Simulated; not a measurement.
# BH3: one candidate structure

Aim: relax BH3 from this start, K3N type (P6_3/mcm, No. 193), and see where it ends.

Program: an electronic-structure code. Level of theory: DFT PBE, scalar-relativistic, plane waves, PAW. These are calculated values, not measurements.

1 further run of the same task is left out (it didn't finish).

### 1 The starting structure

It takes space group P6_3/mcm (No. 193, hexagonal). Conventional cell: a = 4.771 Å, b = 4.771 Å, c = 4.645 Å, α = 90.00°, β = 90.00°, γ = 120.00°. Around B (site symmetry -3m) lie 6 H at 1.70 Å. H (site symmetry m2m) is surrounded by 2 B at 1.70 Å.

Structure file:

```cif
data_structure
_symmetry_space_group_name_H-M 'P 1'
_symmetry_Int_Tables_number 1
_cell_length_a 4.7714
_cell_length_b 4.7714
_cell_length_c 4.6453
_cell_angle_alpha 90.000
_cell_angle_beta 90.000
_cell_angle_gamma 120.000
_cell_volume 91.59
loop_
_atom_site_label
_atom_site_type_symbol
_atom_site_fract_x
_atom_site_fract_y
_atom_site_fract_z
_atom_site_occupancy
B1 B 0.00000 0.00000 0.00000 1
B2 B 0.00000 0.00000 0.50000 1
H1 H 0.26000 0.00000 0.25000 1
H2 H 0.26000 0.26000 0.75000 1
H3 H 0.00000 0.26000 0.25000 1
H4 H 0.74000 0.00000 0.75000 1
H5 H 0.74000 0.74000 0.25000 1
H6 H 0.00000 0.74000 0.75000 1
```

This is candidate A: K3N type (P6_3/mcm, No. 193).

### 2 Quick check of gap, pressure and forces (candidate A)

input.yaml reads:

```yaml
crystal:
  lattice:
    - [4.7713959915, 0.0, 0.0]
    - [-2.3856979958, 4.1321501401, 0.0]
    - [0.0, 0.0, 4.645348874]
  atoms:
    - { symbol: B, position: [0.0, 0.0, 0.0] }
    - { symbol: B, position: [0.0, 0.0, 0.5] }
    - { symbol: H, position: [0.26, 0.0, 0.25] }
    - { symbol: H, position: [0.26, 0.26, 0.75] }
    - { symbol: H, position: [0.0, 0.26, 0.25] }
    - { symbol: H, position: [0.74, 0.0, 0.75] }
    - { symbol: H, position: [0.74, 0.74, 0.25] }
    - { symbol: H, position: [0.0, 0.74, 0.75] }
basis:
  ecutwfc: 420
kpoints:
  mp_grid: { grid: [6, 6, 4] }
hamiltonian:
  xc: pbe
scf:
  occupations: { method: gaussian, width: 0.1 }
  lower_state_search: "off"
output:
  forces: true
  stress: true
  eigenvalues: true
```

Run with:

```sh
dft run input.yaml --threads 1 --pin off --max-ram 2560MiB --backend cpu --events-out ev --progress --plain --runs-dir out
```

What it wrote, shortened:

```text
Warning: RAYON_NUM_THREADS=1 ignored (pool sized by the plan → 1); use --threads N
[...]
Pseudopotentials: kind: paw
Pseudopotential: B, paw, valence charge 3, recommended cutoff 420 eV (normal), B.paw
Pseudopotential: H, paw, valence charge 1, recommended cutoff 420 eV (normal), H.paw
Functional definition: PBE
[...]
Crystal: 8 atoms, lattice volume = 91.588 Å³
Basis set: ecut = 420 eV, 1761 PW (Γ), exchange–correlation on 64×64×64 points (8 copies of the dense FFT grid, shifted against one another)
Bands: 14, of which v1, the nominal top of the filled ones, is band 6 counted from 1 (5 counted from 0)
Symmetry: 24 space group operations
Space group: P63/mcm (ITA 193), of the structure as read, at distance tolerance 4.5e-5 Å
k-points: 21 of 144
[...]
SCF iter   1: F=—  HF=-398.420140 eV  |F-HF|=—  |Δ(HF+E_count)|=         —  Δρ=5.73e-3  dr2=2.26e-2  ethr=1.77e-3  ⟨swp⟩=5.4  Hψ=1604  notcnv=0  defer=7
[...]
SCF iter   6: F=-398.419248 eV  HF=-398.419248 eV  |F-HF|=6.55e-9  |Δ(HF+E_count)|=   1.11e-7  Δρ=2.37e-6  dr2=6.02e-9  ethr=8.33e-10  ⟨swp⟩=8.0  Hψ=1416  notcnv=0
[...]
SCF converged after 6 iterations
Free energy (F): -398.419248 eV
[...]
E sigma→0 (E₀):  -398.406751 eV
Entropy (-TS):   -0.024993 eV (-3.124 meV/atom)
Fermi energy:    -1.445722 eV
[...]
--- Forces (eV/Å), atoms counted from 1 ---
  atom   1  B     -0.00000000     0.00000000     0.00000000
  atom   2  B      0.00000000     0.00000000    -0.00000000
  atom   3  H     -1.46154673    -0.00000000     0.00000000
  atom   4  H     -0.73077337    -1.26573660     0.00000000
  atom   5  H      0.73077337    -1.26573660     0.00000000
  atom   6  H      1.46154673     0.00000000     0.00000000
  atom   7  H      0.73077337     1.26573660     0.00000000
  atom   8  H     -0.73077337     1.26573660     0.00000000
[...]
--- Stress (GPa, compression-positive) ---
       -9.528607      -0.000000       0.000000
        0.000000      -9.528607      -0.000000
        0.000000      -0.000000     -32.467336
  P = ⅓ Tr σ = -17.1749 GPa (-171.749 kbar)
--- Band table (eV; the first three rows and the last of 21) ---
  k-point 0: bands = ["-11.3483", "-7.4065", "-5.0555", "-5.0555", "-3.2858", "-1.0496", "-1.0496", "1.4254", "1.8833", "1.8833", "5.1198", "7.0067", "7.0067", "7.4193"]
[...]
```

Run time: 0.75 s. Hardware: 1 thread of Intel Xeon 6975P-C (Granite Rapids), shared host; peak memory 0.34 GiB.

Read-out: pressure -17.2 GPa, largest force 1.46 eV/Å, gap on this mesh none (metal). Stress or forces are large, so a loose relaxation on a coarse mesh comes first.

### 3 A loose first relaxation (candidate A)

Changes to input.yaml since step 2:

```diff
@@ -27 +27,6 @@
   eigenvalues: true
+relax:
+  adjacent_minimum: "off"
+  f_tol: 0.04
+  max_steps: 70
+  cell: { stress_tol: 0.4 }
```

Run with:

```sh
dft run input.yaml --threads 1 --pin off --max-ram 2560MiB --backend cpu --events-out ev --progress --plain --runs-dir out
```

What it wrote:

```text
Warning: RAYON_NUM_THREADS=1 ignored (pool sized by the plan → 1); use --threads N
Engine: dft, x86_64-unknown-linux-gnu
[... 4 set-up lines as earlier in the session ...]
  parameter kappa = 0.804
  parameter beta = 0.06672455060314922
  exchange = pbe_x(kappa = kappa, mu = beta*pi^2/3)
  correlation = pbe_c(beta = beta)
Crystal: 8 atoms, lattice volume = 91.588 Å³
Basis set: ecut = 420 eV, 1761 PW (Γ), exchange–correlation on 64×64×64 points (8 copies of the dense FFT grid, shifted against one another)
Bands: 14, of which v1, the nominal top of the filled ones, is band 6 counted from 1 (5 counted from 0)
[... 2 set-up lines as earlier in the session ...]
k-points: 21 of 144
Non-local potential: B, projectors of the file, l = 0: 2, l = 1: 2, l = 2: 1
Non-local potential: H, projectors of the file, l = 0: 2, l = 1: 1
PAW form: soft (Blöchl's): semilocal exchange-correlation on the pseudo side does not see the compensation charge
PAW one-centre angular grid: B, 110 points (default); XC on 64 Gauss nodes
PAW one-centre angular grid: H, 110 points (default); XC on 64 Gauss nodes
Initial density: superposition of atomic densities (neutral atoms: chi_scale 0, normalization atom), corrected by the library's trained network
Initial wavefunctions: pseudopotential atomic-orbital guess
Functional: x = pbe(κ = 0.804, μ = 0.2195149727645171), c = pbe(β = 0.06672455060314922)
SCF iter   1: F=—  HF=-398.420139 eV  |F-HF|=—  |Δ(HF+E_count)|=         —  Δρ=5.73e-3  dr2=2.26e-2  ethr=1.77e-3  ⟨swp⟩=5.4  Hψ=1604  notcnv=0  defer=7
preconditioner: auto → none  [metal: Δε(μ)=0.038 eV  Ē_g=9.641 eV  σ=0.100 eV  W_gap=0.21  n_scr=8 (ndim 8)  ℏωp=13.4 eV  f_vac=0.008  D(μ)=4.75/eV (n_scr^D=46)  sad-step TF]
SCF iter   2: F=—  HF=-398.419043 eV  |F-HF|=—  |Δ(HF+E_count)|=   1.10e-3  Δρ=2.89e-3  dr2=5.77e-3  ethr=1.88e-4  ⟨swp⟩=1.0  Hψ=462  notcnv=0  defer=17
SCF iter   3: F=—  HF=-398.419419 eV  |F-HF|=—  |Δ(HF+E_count)|=   3.76e-4  Δρ=7.44e-4  dr2=8.11e-4  ethr=4.81e-5  ⟨swp⟩=2.3  Hψ=377  notcnv=0  defer=17
SCF iter   4: F=—  HF=-398.419222 eV  |F-HF|=—  |Δ(HF+E_count)|=   1.97e-4  Δρ=1.41e-4  dr2=1.25e-5  ethr=6.75e-6  ⟨swp⟩=2.6  Hψ=362  notcnv=0  defer=17
SCF iter   5: F=—  HF=-398.419248 eV  |F-HF|=—  |Δ(HF+E_count)|=   2.57e-5  Δρ=1.90e-5  dr2=5.37e-7  ethr=1.04e-7  ⟨swp⟩=2.2  Hψ=369  notcnv=0  defer=17
SCF iter   6: F=-398.419248 eV  HF=-398.419248 eV  |F-HF|=6.55e-9  |Δ(HF+E_count)|=   1.10e-7  Δρ=2.37e-6  dr2=6.02e-9  ethr=8.33e-10  ⟨swp⟩=8.0  Hψ=1416  notcnv=0
SCF 1 converged in 6 iterations: F = -398.419248 eV  dr2 = 6.02e-9
relax step   1: F+E_penalty+E_count = -398.41924797 eV  Δ(F+E_penalty+E_count) = +0.000e0 eV  max|allowed force component| = 1.462e0 eV/Å  Δτ_max = 0.0000 Å  P = -17.175 GPa  Ω = 91.588 Å³  (6 SCF iters, dr2 threshold 1.00e-7 eV, accepted)
Crystal: 8 atoms, lattice volume = 85.160 Å³
Basis set: ecut = 420 eV, 1665 PW (Γ), exchange–correlation on 64×64×64 points (8 copies of the dense FFT grid, shifted against one another)
Initial density: handed on by an earlier stage of this run
Initial wavefunctions: those handed on with the density
iter 1 solved again at ethr=9.51e-4 eV; its pass at ethr=3.10e-3 eV (dr2=1.14e-1 eV) is discarded
SCF iter   1: F=—  HF=-399.927682 eV  |F-HF|=—  |Δ(HF+E_count)|=         —  Δρ=8.76e-3  dr2=1.27e-1  ethr=9.51e-4  ⟨swp⟩=1.1  Hψ=2019  notcnv=0
eigensolver tolerance schedule calibrated: the retry pair's looser diagonalisation under-reported the residual by θ = 0.10 (0.20/decade); ethr = c·dr2/N_el runs at the constant in force after the calibration composes with the one it found (an armed cap, an earlier calibration), c = 2.5e-2
preconditioner: auto → LDOS  [metal: Δε(μ)=0.019 eV  Ē_g=10.710 eV  σ=0.100 eV  W_gap=0.10  n_scr=8 (ndim 8)  ℏωp=13.9 eV  f_vac=0.013  D(μ)=6.39/eV (n_scr^D=70)  β→1.0]
SCF iter   2: F=—  HF=-399.895436 eV  |F-HF|=—  |Δ(HF+E_count)|=   3.22e-2  Δρ=3.86e-3  dr2=1.08e-2  ethr=2.62e-4  ⟨swp⟩=2.3  Hψ=553  notcnv=0
SCF iter   3: F=—  HF=-399.895526 eV  |F-HF|=—  |Δ(HF+E_count)|=   9.03e-5  Δρ=1.89e-3  dr2=2.45e-3  ethr=2.23e-5  ⟨swp⟩=2.5  Hψ=424  notcnv=0
SCF iter   4: F=—  HF=-399.895508 eV  |F-HF|=—  |Δ(HF+E_count)|=   1.86e-5  Δρ=7.03e-4  dr2=4.36e-4  ethr=5.05e-6  ⟨swp⟩=2.5  Hψ=430  notcnv=0
SCF iter   5: F=—  HF=-399.895495 eV  |F-HF|=—  |Δ(HF+E_count)|=   1.25e-5  Δρ=6.14e-5  dr2=3.00e-6  ethr=8.97e-7  ⟨swp⟩=2.4  Hψ=433  notcnv=0
SCF iter   6: F=-399.895498 eV  HF=-399.895498 eV  |F-HF|=4.70e-8  |Δ(HF+E_count)|=   2.44e-6  Δρ=7.92e-6  dr2=4.66e-8  ethr=1.65e-9  ⟨swp⟩=5.6  Hψ=1305  notcnv=0
SCF 2 converged in 6 iterations: F = -399.895498 eV  dr2 = 4.66e-8
relax step   2: F+E_penalty+E_count = -399.89549767 eV  Δ(F+E_penalty+E_count) = -1.476e0 eV  max|allowed force component| = 8.532e-1 eV/Å  Δτ_max = 0.0660 Å  P = -14.969 GPa  Ω = 85.160 Å³  energy of the carried Pulay correction = +6.344e-3 eV  (6 SCF iters, dr2 threshold 8.00e-7 eV, accepted)
Crystal: 8 atoms, lattice volume = 79.902 Å³
Basis set: ecut = 420 eV, 1569 PW (Γ), exchange–correlation on 64×64×64 points (8 copies of the dense FFT grid, shifted against one another)
iter 1 solved again at ethr=5.75e-4 eV; its pass at ethr=3.10e-3 eV (dr2=6.90e-2 eV) is discarded
SCF iter   1: F=—  HF=-401.008519 eV  |F-HF|=—  |Δ(HF+E_count)|=         —  Δρ=1.01e-2  dr2=7.16e-2  ethr=5.75e-4  ⟨swp⟩=1.1  Hψ=2075  notcnv=0
preconditioner: auto → LDOS  [metal: Δε(μ)=0.017 eV  Ē_g=11.533 eV  σ=0.100 eV  W_gap=0.10  n_scr=8 (ndim 8)  ℏωp=14.4 eV  f_vac=0.021  D(μ)=4.14/eV (n_scr^D=28)  β→1.0]
SCF iter   2: F=—  HF=-400.985884 eV  |F-HF|=—  |Δ(HF+E_count)|=   2.26e-2  Δρ=3.79e-3  dr2=1.00e-2  ethr=5.75e-4  ⟨swp⟩=2.6  Hψ=469  notcnv=0
SCF iter   3: F=—  HF=-400.985672 eV  |F-HF|=—  |Δ(HF+E_count)|=   2.13e-4  Δρ=1.26e-3  dr2=9.34e-4  ethr=8.37e-5  ⟨swp⟩=2.5  Hψ=401  notcnv=0
SCF iter   4: F=—  HF=-400.985873 eV  |F-HF|=—  |Δ(HF+E_count)|=   2.01e-4  Δρ=2.84e-4  dr2=6.10e-5  ethr=7.78e-6  ⟨swp⟩=2.0  Hψ=411  notcnv=0
SCF iter   5: F=—  HF=-400.985879 eV  |F-HF|=—  |Δ(HF+E_count)|=   6.11e-6  Δρ=1.11e-4  dr2=3.36e-6  ethr=5.08e-7  ⟨swp⟩=2.5  Hψ=431  notcnv=0
SCF iter   6: F=-400.985883 eV  HF=-400.985883 eV  |F-HF|=3.71e-8  |Δ(HF+E_count)|=   4.74e-6  Δρ=1.69e-5  dr2=1.83e-7  ethr=6.67e-9  ⟨swp⟩=5.8  Hψ=1334  notcnv=0
SCF 3 converged in 6 iterations: F = -400.985883 eV  dr2 = 1.83e-7
relax step   3: F+E_penalty+E_count = -400.98588347 eV  Δ(F+E_penalty+E_count) = -1.090e0 eV  max|allowed force component| = 3.183e-1 eV/Å  Δτ_max = 0.0306 Å  P = -12.914 GPa  Ω = 79.902 Å³  energy of the carried Pulay correction = +1.189e-2 eV  (6 SCF iters, dr2 threshold 8.00e-7 eV, accepted)
[... 11 lines left out ...]
relax step   4: F+E_penalty+E_count = -401.81161735 eV  Δ(F+E_penalty+E_count) = -8.257e-1 eV  max|allowed force component| = 1.843e-1 eV/Å  Δτ_max = 0.0070 Å  P = -9.102 GPa  Ω = 75.363 Å³  energy of the carried Pulay correction = +1.695e-2 eV  (6 SCF iters, dr2 threshold 8.00e-7 eV, accepted)
[... 11 lines left out ...]
relax step   5: F+E_penalty+E_count = -402.36177476 eV  Δ(F+E_penalty+E_count) = -5.502e-1 eV  max|allowed force component| = 1.520e-1 eV/Å  Δτ_max = 0.0067 Å  P = -6.001 GPa  Ω = 70.905 Å³  energy of the carried Pulay correction = +2.221e-2 eV  (6 SCF iters, dr2 threshold 8.00e-7 eV, accepted)
[... 10 lines left out ...]
relax step   6: F+E_penalty+E_count = -402.91208023 eV  Δ(F+E_penalty+E_count) = -5.503e-1 eV  max|allowed force component| = 2.004e-1 eV/Å  Δτ_max = 0.0146 Å  P = -3.590 GPa  Ω = 66.920 Å³  energy of the carried Pulay correction = +2.716e-2 eV  (5 SCF iters, dr2 threshold 8.00e-7 eV, accepted)
[... 10 lines left out ...]
relax step   7: F+E_penalty+E_count = -403.04614259 eV  Δ(F+E_penalty+E_count) = -1.341e-1 eV  max|allowed force component| = 4.177e-3 eV/Å  Δτ_max = 0.0209 Å  P = +2.365 GPa  Ω = 63.167 Å³  energy of the carried Pulay correction = +3.205e-2 eV  (5 SCF iters, dr2 threshold 8.00e-7 eV, accepted)
[... 9 lines left out ...]
relax step   8: F+E_penalty+E_count = -403.07040079 eV  Δ(F+E_penalty+E_count) = -2.426e-2 eV  max|allowed force component| = 2.144e-2 eV/Å  Δτ_max = 0.0023 Å  P = +0.693 GPa  Ω = 63.911 Å³  energy of the carried Pulay correction = +3.106e-2 eV  (4 SCF iters, dr2 threshold 8.00e-7 eV, accepted)
[... 9 lines left out ...]
relax step   9: F+E_penalty+E_count = -403.07115192 eV  Δ(F+E_penalty+E_count) = -7.511e-4 eV  max|allowed force component| = 5.293e-4 eV/Å  Δτ_max = 0.0017 Å  P = +0.094 GPa  Ω = 64.461 Å³  energy of the carried Pulay correction = +3.034e-2 eV  (5 SCF iters, dr2 threshold 8.00e-7 eV, accepted)
Basis set: ecut = 420 eV, 1277 PW (Γ), exchange–correlation on 64×64×48 points (8 copies of the dense FFT grid, shifted against one another)
Initial wavefunctions: pseudopotential atomic-orbital guess (no wavefunctions were taken with the density)
iter 1 solved again at ethr=4.42e-7 eV; its pass at ethr=3.10e-3 eV (dr2=5.31e-5 eV) is discarded
SCF iter   1: F=—  HF=-403.058031 eV  |F-HF|=—  |Δ(HF+E_count)|=         —  Δρ=6.20e-4  dr2=2.31e-5  ethr=4.42e-7  ⟨swp⟩=3.0  Hψ=2381  notcnv=0
preconditioner: auto → none  [insulator: Δε(μ)=0.501 eV  Ē_g=13.643 eV  σ=0.100 eV  W_gap=1.00  n_scr=8 (ndim 8)  ℏωp=16.0 eV  f_vac=0.048  D(μ)=0.00/eV (n_scr^D=0)  ε∞_Penn≈2.4]
SCF iter   2: F=—  HF=-403.058156 eV  |F-HF|=—  |Δ(HF+E_count)|=   1.25e-4  Δρ=3.14e-4  dr2=5.75e-6  ethr=1.92e-7  ⟨swp⟩=2.0  Hψ=420  notcnv=0
SCF iter   3: F=—  HF=-403.058198 eV  |F-HF|=—  |Δ(HF+E_count)|=   4.13e-5  Δρ=4.95e-6  dr2=2.96e-9  ethr=4.27e-11  ⟨swp⟩=4.8  Hψ=1370  notcnv=0
SCF iter   4: F=-403.058198 eV  HF=-403.058198 eV  |F-HF|=1.08e-10  |Δ(HF+E_count)|=   1.52e-8  Δρ=5.92e-7  dr2=3.43e-10  ethr=2.47e-11  ⟨swp⟩=2.2  Hψ=921  notcnv=0
SCF 10 converged in 4 iterations: F = -403.058198 eV  dr2 = 3.43e-10
relax step  10: F+E_penalty+E_count = -403.05819756 eV  Δ(F+E_penalty+E_count) = +1.295e-2 eV  max|allowed force component| = 2.031e-3 eV/Å  Δτ_max = 0.0000 Å  P = -0.055 GPa  Ω = 64.461 Å³  stress off target by 1.34e-1 GPa  SCF on the basis re-selected at this cell (its energy is not comparable with the rows above)  (4 SCF iters)
basis re-selected at this cell: Δ(F+E_penalty+E_count) = +1.295e-2 eV, ΔP = -0.149 GPa vs the last step (what re-selecting the basis moved, of the pressure what is left beyond the Pulay correction that the steps carried, after the strain that the cell walked since its last selection, with what the two solves' SCF thresholds leave and, on support functions, any second-order correction that the steps lacked; it is no measure of the basis error at this ecutwfc). The dense FFT grid was sized anew with the basis: this SCF ran on 32×32×24 points, the steps before it on 32×32×32, so part of this shift can come from that change (see relax.cell in the input reference). This SCF's stress stands 1.34e-1 GPa from its target on what of the cell is left free (relax.cell.stress_tol is 4.00e-1 GPa) and its largest allowed force component is 2.03e-3 eV/Å (relax.f_tol is 4.00e-2 eV/Å): within both
SCF converged after 4 iterations
Free energy (F): -403.058198 eV
Harris-Foulkes:  -403.058198 eV  (|F-HF|=1.08e-10)
Internal energy: -403.058195 eV  (E = F + TS)
E sigma→0 (E₀):  -403.058196 eV
Entropy (-TS):   -0.000003 eV (-0.000 meV/atom)
Fermi energy:    1.773050 eV
--- Per-component energies (eV) ---
  E_band       = -72.840763
  E_kinetic    = 183.905079
  E_local      = -369.637546  (includes V_loc(G=0)·N_el)
  E_nonlocal   = 28.942619
  E_hartree    = 119.303967
  E_xc         = -118.055640
  E_vxc        = -145.734225  (∫ρ·V_xc dr)
  E_paw        = -159.988935  (= ΣΔE_a)
  E_vpaw       = -8.917540  (= ΣTr[D̂ρ^β])
  E_aug_tail   = -0.007387  (compensation charges beyond the density's cutoff)
  E_ewald      = -87.520353
  E_smearing   = -0.000003  (= −TS)
  E_closure    = 0.000000  (closes the sum)
  Σ components = -403.058198   (vs F -403.058198, Δ=0.00e0)
--- Forces (eV/Å), atoms counted from 1 ---
  atom   1  B      0.00000000     0.00000000     0.00000000
  atom   2  B      0.00000000     0.00000000    -0.00000000
  atom   3  H     -0.00203050    -0.00000000    -0.00000000
  atom   4  H     -0.00101525    -0.00175847     0.00000000
  atom   5  H      0.00101525    -0.00175847     0.00000000
  atom   6  H      0.00203050     0.00000000     0.00000000
  atom   7  H      0.00101525     0.00175847    -0.00000000
  atom   8  H     -0.00101525     0.00175847    -0.00000000
  max |Σ_I F_I| component: 1.52e-18 eV/Å
--- Stress (GPa, compression-positive) ---
       -0.015183      -0.000000      -0.000000
       -0.000000      -0.015183       0.000000
       -0.000000       0.000000      -0.134270
  P = ⅓ Tr σ = -0.0549 GPa (-0.549 kbar)
--- Band table (eV; the first three rows and the last of 21) ---
  k-point 0: bands = ["-13.4862", "-7.6278", "-6.8328", "-6.8328", "0.7964", "0.7964", "2.0130", "3.1047", "6.3472", "6.3472", "8.9727", "9.2051", "9.4495", "9.4495"]
  k-point 1: bands = ["-12.9062", "-8.9893", "-6.0904", "-6.0904", "-0.8861", "-0.8861", "2.6100", "4.6693", "5.5788", "5.5788", "8.6454", "9.8073", "10.8835", "10.8835"]
  k-point 2: bands = ["-11.2618", "-11.2618", "-3.9429", "-3.9429", "-3.9429", "-3.9429", "4.1791", "4.1791", "7.4040", "7.4040", "7.4040", "7.4040", "11.8263", "11.8263"]
  k-point 20: bands = ["-11.1271", "-11.1271", "-4.3491", "-4.3491", "-4.3491", "-4.3491", "7.2152", "7.2152", "7.3287", "7.3287", "7.3287", "7.3287", "11.8598", "11.8598"]
--- Relaxed structure (9 steps of the walk, 9 accepted, 1 SCFs on fresh bases) ---
  F+E_penalty+E_count = -403.05819756 eV   max|allowed force component| = 2.031e-3 eV/Å   (the final SCF, on the basis selected at the relaxed cell)
  cell:  # Å, volume = 64.4606 Å³
    - [4.710559504854637, 2.8499261642492396e-11, -1.9536911590311525e-34]
    - [-2.355279752452, 4.079464197228113, 3.9929235434571095e-34]
    - [-1.902080029004979e-34, 3.390664399530614e-34, 3.354432127628385]
  atoms:
    - { symbol: B, position: [-1.283125894080156e-18, -4.1325178508181273e-19, 1.2416201892427965e-36] }
    - { symbol: B, position: [-1.283125894080156e-18, -4.1325178508181254e-19, 0.5000000000000001] }
    - { symbol: H, position: [0.2434599986139228, -2.2266839681437497e-18, 0.25000000000000006] }
    - { symbol: H, position: [0.24345999861392292, 0.24345999861392292, 0.7500000000000001] }
    - { symbol: H, position: [2.7755575615628914e-17, 0.2434599986139229, 0.25000000000000006] }
    - { symbol: H, position: [0.7565400013860774, 1.4001803972675418e-18, 0.7500000000000001] }
    - { symbol: H, position: [0.7565400013860774, 0.7565400013860774, 0.25000000000000006] }
    - { symbol: H, position: [1.6653345369377348e-16, 0.7565400013860774, 0.7500000000000001] }
```

Run time: 8.3 s. Hardware: 1 thread of Intel Xeon 6975P-C (Granite Rapids), shared host; peak memory 0.36 GiB.

The steps of the relaxation:

```
step  energy from step 1 (eV/cell)  largest force component (eV/Å)  pressure (GPa)  volume (Å³)
   1                        0.0000                          1.4615          -17.17        91.59
   2                       -1.4762                          0.8532          -14.97        85.16
   3                       -2.5666                          0.3182          -12.91        79.90
   4                       -3.3924                          0.1843           -9.10        75.36
   5                       -3.9425                          0.1520           -6.00        70.90
   6                       -4.4928                          0.2004           -3.59        66.92
   7                       -4.6269                          0.0042            2.37        63.17
   8                       -4.6512                          0.0214            0.69        63.91
   9                       -4.6519                          0.0005            0.09        64.46
  10                       -4.6390                          0.0020           -0.05        64.46
```

Step 1 is the start. Step 10 repeats the geometry before it on a plane-wave basis chosen anew for that cell, so its energy need not be comparable with the rows above.

|  | before | after | change |
| --- | --- | --- | --- |
| a (Å) | 4.771 | 4.711 | -1.3 % |
| b (Å) | 4.771 | 4.711 | -1.3 % |
| c (Å) | 4.645 | 3.354 | -27.8 % |
| volume (Å³/atom) | 11.45 | 8.06 | -29.6 % |
| shortest distance (Å) | 1.699 | 1.421 | -16.4 % |
| space group (0.01 Å) | P6_3/mcm | P6_3/mcm | same |

Forces and stress were held to the start's 24 operations: a distortion of lower symmetry was not tested.

[end of part 1 of 2]
